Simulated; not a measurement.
# BN: clusters, part 2 of 2

This session works out what cutting a small cluster costs and what it does to the gap, starting from BN.

DFT PBE, scalar-relativistic, plane waves, PAW. Earlier steps stand in the parts before.

## (5) A run with other settings

The input, input.yaml:

```yaml
crystal:
  lattice:
    - [13.3, 0.0, 0.0]
    - [0.0, 13.9, 0.0]
    - [0.0, 0.0, 13.0]
  atoms:
    - { symbol: B, position: [0.4519815771, 0.4268033383, 0.4049245414] }
    - { symbol: B, position: [0.3559447314, 0.5859638605, 0.4049245414] }
    - { symbol: B, position: [0.5480184229, 0.5859638605, 0.4049245414] }
    - { symbol: B, position: [0.4519815771, 0.3206963235, 0.5674058697] }
    - { symbol: B, position: [0.3559447314, 0.4798568457, 0.5674058697] }
    - { symbol: B, position: [0.5480184229, 0.4798568457, 0.5674058697] }
    - { symbol: B, position: [0.4519815771, 0.6390173679, 0.5674058697] }
    - { symbol: B, position: [0.6440552686, 0.6390173679, 0.5674058697] }
    - { symbol: "N", position: [0.4519815771, 0.4268033383, 0.6081523817] }
    - { symbol: "N", position: [0.3559447314, 0.5859638605, 0.6081523817] }
    - { symbol: "N", position: [0.5480184229, 0.5859638605, 0.6081523817] }
    - { symbol: "N", position: [0.4519815771, 0.3206963235, 0.4456710534] }
    - { symbol: "N", position: [0.3559447314, 0.4798568457, 0.4456710534] }
    - { symbol: "N", position: [0.5480184229, 0.4798568457, 0.4456710534] }
    - { symbol: "N", position: [0.4519815771, 0.6390173679, 0.4456710534] }
    - { symbol: "N", position: [0.6440552686, 0.6390173679, 0.4456710534] }
    - { symbol: H, position: [0.4519815771, 0.4268033383, 0.3133860798] }
    - { symbol: H, position: [0.3559447314, 0.5859638605, 0.3133860798] }
    - { symbol: H, position: [0.2830189214, 0.6262501691, 0.4358655034] }
    - { symbol: H, position: [0.5480184229, 0.5859638605, 0.3133860798] }
    - { symbol: H, position: [0.3790557671, 0.2804100148, 0.5983468317] }
    - { symbol: H, position: [0.5249073872, 0.2804100148, 0.5983468317] }
    - { symbol: H, position: [0.2830189214, 0.4395705371, 0.5983468317] }
    - { symbol: H, position: [0.6209442329, 0.4395705371, 0.5983468317] }
    - { symbol: H, position: [0.4519815771, 0.7195899852, 0.5983468317] }
    - { symbol: H, position: [0.7169810786, 0.5987310593, 0.5983468317] }
    - { symbol: H, position: [0.6440552686, 0.7195899852, 0.5983468317] }
    - { symbol: H, position: [0.4519815771, 0.4268033383, 0.6866139202] }
    - { symbol: H, position: [0.3559447314, 0.5859638605, 0.6866139202] }
    - { symbol: H, position: [0.2934368942, 0.6204949822, 0.5816315571] }
    - { symbol: H, position: [0.5480184229, 0.5859638605, 0.6866139202] }
    - { symbol: H, position: [0.38947374, 0.2861652018, 0.4191502288] }
    - { symbol: H, position: [0.5144894143, 0.2861652018, 0.4191502288] }
    - { symbol: H, position: [0.2934368942, 0.445325724, 0.4191502288] }
    - { symbol: H, position: [0.61052626, 0.445325724, 0.4191502288] }
    - { symbol: H, position: [0.4519815771, 0.7080796113, 0.4191502288] }
    - { symbol: H, position: [0.7065631058, 0.6044862463, 0.4191502288] }
    - { symbol: H, position: [0.6440552686, 0.7080796113, 0.4191502288] }
basis:
  ecutwfc: 420
kpoints:
  mp_grid: { grid: [1, 1, 1] }
hamiltonian:
  xc: pbe
scf:
  occupations: { method: fermi_dirac, width: 1.0 }
  max_iter: 100
output:
  forces: true
  eigenvalues: true
relax:
  adjacent_minimum: "off"
  f_tol: 0.03
  max_steps: 40
```

Run with:

```console
$ dft run input.yaml --threads 4 --pin off --max-ram 11264MiB --backend cpu --events-out ev --progress --plain --runs-dir out
```

The program printed, shortened:

```text
Warning: RAYON_NUM_THREADS=4 ignored (pool sized by the plan → 4); use --threads N
[...]
band count auto-derived: 223, from the close of a first SCF at 81 (N_el = 86.0; filled up to band 43; 81 by the electrons, moments and atoms)
[...]
Pseudopotentials: kind: paw
Pseudopotential: B, paw, valence charge 3, recommended cutoff 420 eV (normal), B.paw
Pseudopotential: N, paw, valence charge 5, recommended cutoff 420 eV (normal), N.paw
Pseudopotential: H, paw, valence charge 1, recommended cutoff 420 eV (normal), H.paw
Functional definition: PBE
[...]
Crystal: 38 atoms, lattice volume = 2403.310 Å³
Basis set: ecut = 420 eV, 46961 PW (Γ), exchange–correlation on 180×192×180 points (8 copies of the dense FFT grid, shifted against one another)
Bands: 81, of which v1, the nominal top of the filled ones, is band 43 counted from 1 (42 counted from 0)
Symmetry: 1 space group operations
[...]
    - { symbol: H, position: [0.6474888831707972, 0.7244107206953041, 0.6007565512493317] }
    - { symbol: H, position: [0.45136675664424797, 0.4219713534949064, 0.6855172505032703] }
    - { symbol: H, position: [0.353927330471437, 0.5870884094577996, 0.6885114078966299] }
    - { symbol: H, position: [0.293294075305909, 0.620589029751338, 0.58507839277189] }
    - { symbol: H, position: [0.5520774118142351, 0.588895567857157, 0.6855136021712728] }
    - { symbol: H, position: [0.3911075770886567, 0.28293705498780825, 0.41850913162406866] }
    - { symbol: H, position: [0.5131145193787882, 0.2836258622479567, 0.4184519864803902] }
    - { symbol: H, position: [0.2928629125008528, 0.4479294875298506, 0.41881054452876476] }
    - { symbol: H, position: [0.6081306672756281, 0.4466557948251985, 0.4183665861107486] }
    - { symbol: H, position: [0.4492945611335734, 0.7072444147303875, 0.41879687355915746] }
    - { symbol: H, position: [0.7081709479190436, 0.6069481509804204, 0.4184213323211116] }
    - { symbol: H, position: [0.6477818206612302, 0.7083705151014609, 0.4185356907996802] }
```

Run time: 67 s. Hardware: 4 threads of Arm Neoverse V1, shared host; peak memory 2 GiB.

## (6) Can this result be trusted?

The run converged and reported no error. That alone doesn't make the input a sound one.

In the input, scf.occupations.method is fermi_dirac; scf.occupations.width is 1.0. A smearing of this width stands for electrons at many thousands of kelvin; it empties bonding states and fills antibonding ones. A Fermi-Dirac width of 1 eV is an electron temperature of 11600 K.

To undo it: set scf.occupations.method to gaussian and scf.occupations.width to 0.05.

| run | ending | energy change | gap (eV) | force (eV/Å) | cycles | time |
| --- | --- | --- | --- | --- | --- | --- |
| step 3 | converged | 0 | 4.94 | 0.01 | - | 30 s |
| altered | converged | +59.0 meV/atom (σ→0) | 5.26 | 0.01 | 35 | 67 s |

Changing the smearing moves the energy by +59.0 meV/atom (σ→0 values), and the gap on the mesh goes from 4.94 to 5.26 eV.

From the relaxation run:

| Item | Value |
| --- | --- |
| excess energy (eV per host atom) | 0.109 |
| gap on the mesh (eV) | 4.94 |
| highest filled level under vacuum (eV) | 6.13 |

## (7) Summary of results

The summary covers parts 1 to 2.

```
                                                                               quantity                                                                                                     value
             cluster of 16 host atoms with H caps, cut as a sphere about cell point 3/8  excess energy 0.109 eV per host atom; gap on the mesh 4.94 eV; highest filled level under vacuum 6.13 eV
step 5, run with occupations.method fermi_dirac, occupations.width 1.0 (against step 3)                                                                             converged; not a sound result
```

What this shows: The gap falls under the bulk's 5.23 eV.

These are semilocal Kohn-Sham gaps, which aren't the measured quantity. Such gaps usually fall short of the measured ones.
